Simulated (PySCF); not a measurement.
**SnCl2 (SMILES [Cl][Sn][Cl]): PBE/STO-3G**

What is the vertical singlet–triplet gap of SnCl2 at PBE/STO-3G? The job is set up through a Python script.

The calculation is run with PySCF 2.14.0.

12 further runs of the same task are left out: 3 that didn't finish, 9 set aside as unsound or not needed.

## Step 1: Starting point

SnCl2 has 3 atoms, charge 0, and is taken as a singlet. SMILES: `[Cl][Sn][Cl]`. The shape is that of a PBE0-D4/def2-TZVP optimisation.

Bond lengths: Cl1–Sn2 2.363 Å, Sn2–Cl3 2.363 Å. Angles: Cl1–Sn2–Cl3 98.4°.

## Step 2: The energy at PBE/STO-3G

Contents of run.py:

```python
from pyscf import gto, dft

mol = gto.Mole()
mol.atom = '''
Cl     1.154200     1.220700     0.756000
Sn    -0.796900     0.518900    -0.376600
Cl    -0.368200    -1.804500    -0.392600
'''
mol.basis = 'sto-3g'
mol.verbose = 4
mol.max_memory = 1860
mol.build()

ks = dft.RKS(mol)
ks.xc = 'pbe'
ks.grids.level = 5
ks.conv_tol = 1e-10
ks.kernel()
if not ks.converged:
    ks = ks.newton().run(ks.mo_coeff, ks.mo_occ)

energy = ks.e_tot
print('E(%s) = %.9f' % ('PBE', energy))
```

Run with:

```
$ OMP_NUM_THREADS=1 python run.py
```

The log of the run:

```text
PySCF version 2.14.0

[INPUT] num. atoms = 3
[INPUT] num. electrons = 84
[INPUT] charge = 0
[INPUT] spin (= nelec alpha-beta = 2S) = 0
[INPUT] symmetry False subgroup None
[INPUT] Mole.unit = angstrom
[INPUT] Symbol           X                Y                Z      unit          X                Y                Z       unit  Magmom
[INPUT]  1 Cl     1.154200000000   1.220700000000   0.756000000000 AA    2.181121892973   2.306788680257   1.428632950171 Bohr   0.0
[INPUT]  2 Sn    -0.796900000000   0.518900000000  -0.376600000000 AA   -1.505922748666   0.980578886037  -0.711670858511 Bohr   0.0
[INPUT]  3 Cl    -0.368200000000  -1.804500000000  -0.392600000000 AA   -0.695797159065  -3.410010791778  -0.741906476504 Bohr   0.0

nuclear repulsion = 423.522351831536
number of shells = 21
number of NR pGTOs = 135
number of NR cGTOs = 45
basis = sto-3g
ecp = {}

******** <class 'pyscf.dft.rks.RKS'> ********
method = RKS
initial guess = minao
damping factor = 0
level_shift factor = 0
DIIS = <class 'pyscf.scf.diis.CDIIS'>
diis_start_cycle = 1
diis_space = 8
diis_damp = 0
SCF conv_tol = 1e-10
SCF conv_tol_grad = None
SCF max_cycles = 50
direct_scf = True
direct_scf_tol = 1e-13
XC library pyscf.dft.libxc version 7.0.0
    S. Lehtola, C. Steigemann, M. J.T. Oliveira, and M. A.L. Marques.,  SoftwareX 7, 1–5 (2018)
XC functionals = pbe
    J. P. Perdew, K. Burke, and M. Ernzerhof.,  Phys. Rev. Lett. 77, 3865 (1996)
    J. P. Perdew, K. Burke, and M. Ernzerhof.,  Phys. Rev. Lett. 78, 1396 (1997)
    J. P. Perdew, K. Burke, and M. Ernzerhof.,  Phys. Rev. Lett. 77, 3865 (1996)
    J. P. Perdew, K. Burke, and M. Ernzerhof.,  Phys. Rev. Lett. 78, 1396 (1997)
radial grids:
    Treutler-Ahlrichs [JCP 102, 346 (1995); DOI:10.1063/1.469408] (M4) radial grids

becke partition: Becke, JCP 88, 2547 (1988); DOI:10.1063/1.454033
pruning grids: <function nwchem_prune>
grids dens level: 5
symmetrized grids: False
atomic radii adjust function: <function treutler_atomic_radii_adjust>
small_rho_cutoff = 0
Set gradient conv threshold to 1e-05
Initial guess from minao.
tot grids = 133104
init E= -6858.01885384659
  HOMO = -0.555115849085287  LUMO = -0.442180553486963  gap/eV = 3.07313
cycle= 1 E= -6874.78495277505  delta_E= -16.8  |g|= 0.214  |ddm|= 2.38
  HOMO = -0.141048790079196  LUMO = -0.0389258063684471  gap/eV = 2.77891
cycle= 2 E= -6874.79264637017  delta_E= -0.00769  |g|= 0.0635  |ddm|= 0.453
  HOMO = -0.148595313774503  LUMO = -0.0525058159265854  gap/eV = 2.61473
cycle= 3 E= -6874.79113713306  delta_E= 0.00151  |g|= 0.0788  |ddm|= 0.408
  HOMO = -0.147032943909285  LUMO = -0.0464014886104281  gap/eV = 2.73832
cycle= 4 E= -6874.79537280372  delta_E= -0.00424  |g|= 0.00114  |ddm|= 0.22
  HOMO = -0.146900051488261  LUMO = -0.046481815105512  gap/eV = 2.73252
cycle= 5 E= -6874.79537392329  delta_E= -1.12e-06  |g|= 0.000167  |ddm|= 0.00596
  HOMO = -0.146906606626616  LUMO = -0.0464501904428076  gap/eV = 2.73356
cycle= 6 E= -6874.79537394656  delta_E= -2.33e-08  |g|= 1.98e-05  |ddm|= 0.00069
  HOMO = -0.146906707353608  LUMO = -0.0464486023173326  gap/eV = 2.73360
cycle= 7 E= -6874.79537394684  delta_E= -2.8e-10  |g|= 9.2e-07  |ddm|= 5.39e-05
  HOMO = -0.146906675156363  LUMO = -0.0464485090755958  gap/eV = 2.73361
cycle= 8 E= -6874.79537394685  delta_E= -6.37e-12  |g|= 3.62e-07  |ddm|= 3.7e-06
  HOMO = -0.146906665966797  LUMO = -0.0464484861061021  gap/eV = 2.73361
Extra cycle  E= -6874.79537394685  delta_E= -5.46e-12  |g|= 5.97e-07  |ddm|= 3.93e-06
converged SCF energy = -6874.79537394685
E(PBE) = -6874.795373947
```

Wall time 1.7 s (1 thread of AMD EPYC 9R45 (Zen 5), shared host); peak memory 0.26 GiB.

## Step 3: The triplet

Contents of job.py:

```python
from pyscf import gto, dft

mol = gto.Mole()
mol.atom = '''
Cl     1.154200     1.220700     0.756000
Sn    -0.796900     0.518900    -0.376600
Cl    -0.368200    -1.804500    -0.392600
'''
mol.basis = 'sto-3g'
mol.max_memory = 1860
mol.verbose = 4
mol.spin = 2
mol.build()

mf = dft.UKS(mol)
mf.xc = 'pbe'
mf.conv_tol = 1e-10
mf.grids.level = 5
mf.kernel()
if not mf.converged:
    mf = mf.newton().run(mf.mo_coeff, mf.mo_occ)

e_tot = mf.e_tot
print('E = %.10f Eh' % e_tot)
```

Run with:

```
$ OMP_NUM_THREADS=1 python job.py
```

The log of the run:

```text
PySCF version 2.14.0

[INPUT] num. atoms = 3
[INPUT] num. electrons = 84
[INPUT] charge = 0
[INPUT] spin (= nelec alpha-beta = 2S) = 2
[INPUT] symmetry False subgroup None
[INPUT] Mole.unit = angstrom
[INPUT] Symbol           X                Y                Z      unit          X                Y                Z       unit  Magmom
[INPUT]  1 Cl     1.154200000000   1.220700000000   0.756000000000 AA    2.181121892973   2.306788680257   1.428632950171 Bohr   0.0
[INPUT]  2 Sn    -0.796900000000   0.518900000000  -0.376600000000 AA   -1.505922748666   0.980578886037  -0.711670858511 Bohr   0.0
[INPUT]  3 Cl    -0.368200000000  -1.804500000000  -0.392600000000 AA   -0.695797159065  -3.410010791778  -0.741906476504 Bohr   0.0

nuclear repulsion = 423.522351831536
number of shells = 21
number of NR pGTOs = 135
number of NR cGTOs = 45
basis = sto-3g
ecp = {}

******** <class 'pyscf.dft.uks.UKS'> ********
method = UKS
initial guess = minao
damping factor = 0
level_shift factor = 0
DIIS = <class 'pyscf.scf.diis.CDIIS'>
diis_start_cycle = 1
diis_space = 8
diis_damp = 0
SCF conv_tol = 1e-10
SCF conv_tol_grad = None
SCF max_cycles = 50
direct_scf = True
direct_scf_tol = 1e-13
number electrons alpha = 43  beta = 41
XC library pyscf.dft.libxc version 7.0.0
    S. Lehtola, C. Steigemann, M. J.T. Oliveira, and M. A.L. Marques.,  SoftwareX 7, 1–5 (2018)
XC functionals = pbe
    J. P. Perdew, K. Burke, and M. Ernzerhof.,  Phys. Rev. Lett. 77, 3865 (1996)
    J. P. Perdew, K. Burke, and M. Ernzerhof.,  Phys. Rev. Lett. 78, 1396 (1997)
    J. P. Perdew, K. Burke, and M. Ernzerhof.,  Phys. Rev. Lett. 77, 3865 (1996)
    J. P. Perdew, K. Burke, and M. Ernzerhof.,  Phys. Rev. Lett. 78, 1396 (1997)
radial grids:
    Treutler-Ahlrichs [JCP 102, 346 (1995); DOI:10.1063/1.469408] (M4) radial grids

becke partition: Becke, JCP 88, 2547 (1988); DOI:10.1063/1.454033
pruning grids: <function nwchem_prune>
grids dens level: 5
symmetrized grids: False
atomic radii adjust function: <function treutler_atomic_radii_adjust>
small_rho_cutoff = 0
Set gradient conv threshold to 1e-05
tot grids = 133104
init E= -6858.01885384659
[... the frontier-level lines of each cycle are left out ...]


cycle= 1 E= -6874.68125070486  delta_E= -16.7  |g|= 0.184  |ddm|=    2


cycle= 2 E= -6874.67545408384  delta_E= 0.0058  |g|= 0.144  |ddm|= 0.889


cycle= 3 E= -6874.70225536079  delta_E= -0.0268  |g|= 0.07  |ddm|= 0.733


cycle= 4 E= -6874.70990585704  delta_E= -0.00765  |g|= 0.00243  |ddm|= 0.258


cycle= 5 E= -6874.70991870106  delta_E= -1.28e-05  |g|= 0.000423  |ddm|= 0.0146


cycle= 6 E= -6874.70991904374  delta_E= -3.43e-07  |g|= 0.000201  |ddm|= 0.00267


cycle= 7 E= -6874.70991910805  delta_E= -6.43e-08  |g|= 7.76e-06  |ddm|= 0.000719


cycle= 8 E= -6874.70991910803  delta_E= 2.18e-11  |g|= 9.98e-06  |ddm|= 6.91e-05


Extra cycle  E= -6874.70991910775  delta_E= 2.76e-10  |g|= 1.57e-05  |ddm|= 0.000101
converged SCF energy = -6874.70991910775  <S^2> = 2.0017468  2S+1 = 3.0011643
E = -6874.7099191078 Eh
```

It took 2.5 s on 1 thread of AMD EPYC 9R45 (Zen 5), shared host; peak memory 0.27 GiB.

## Step 4: Summary of results

Level: PBE/STO-3G.

| quantity | value |
| --- | --- |
| singlet: total energy | -6874.79537 Eh |
| singlet: dipole moment | 2.83 D |
| singlet: HOMO energy | -4.00 eV |
| singlet: LUMO energy | -1.26 eV |
| singlet: HOMO–LUMO gap | 2.73 eV |
| triplet: total energy | -6874.70992 Eh |
| triplet: dipole moment | 3.94 D |
| triplet: HOMO energy (highest over α and β) | -1.62 eV |
| triplet: ⟨S²⟩ | 2.002 |
| vertical energy of the triplet above the singlet | 2.325 eV |

At this shape the triplet lies 2.33 eV (224 kJ/mol) above the singlet. In a minimal basis such a difference can be off by several eV, whatever the method. Relativity is left out (singlet) although the molecule holds a heavy atom. Relativity is left out (triplet) although the molecule holds a heavy atom.
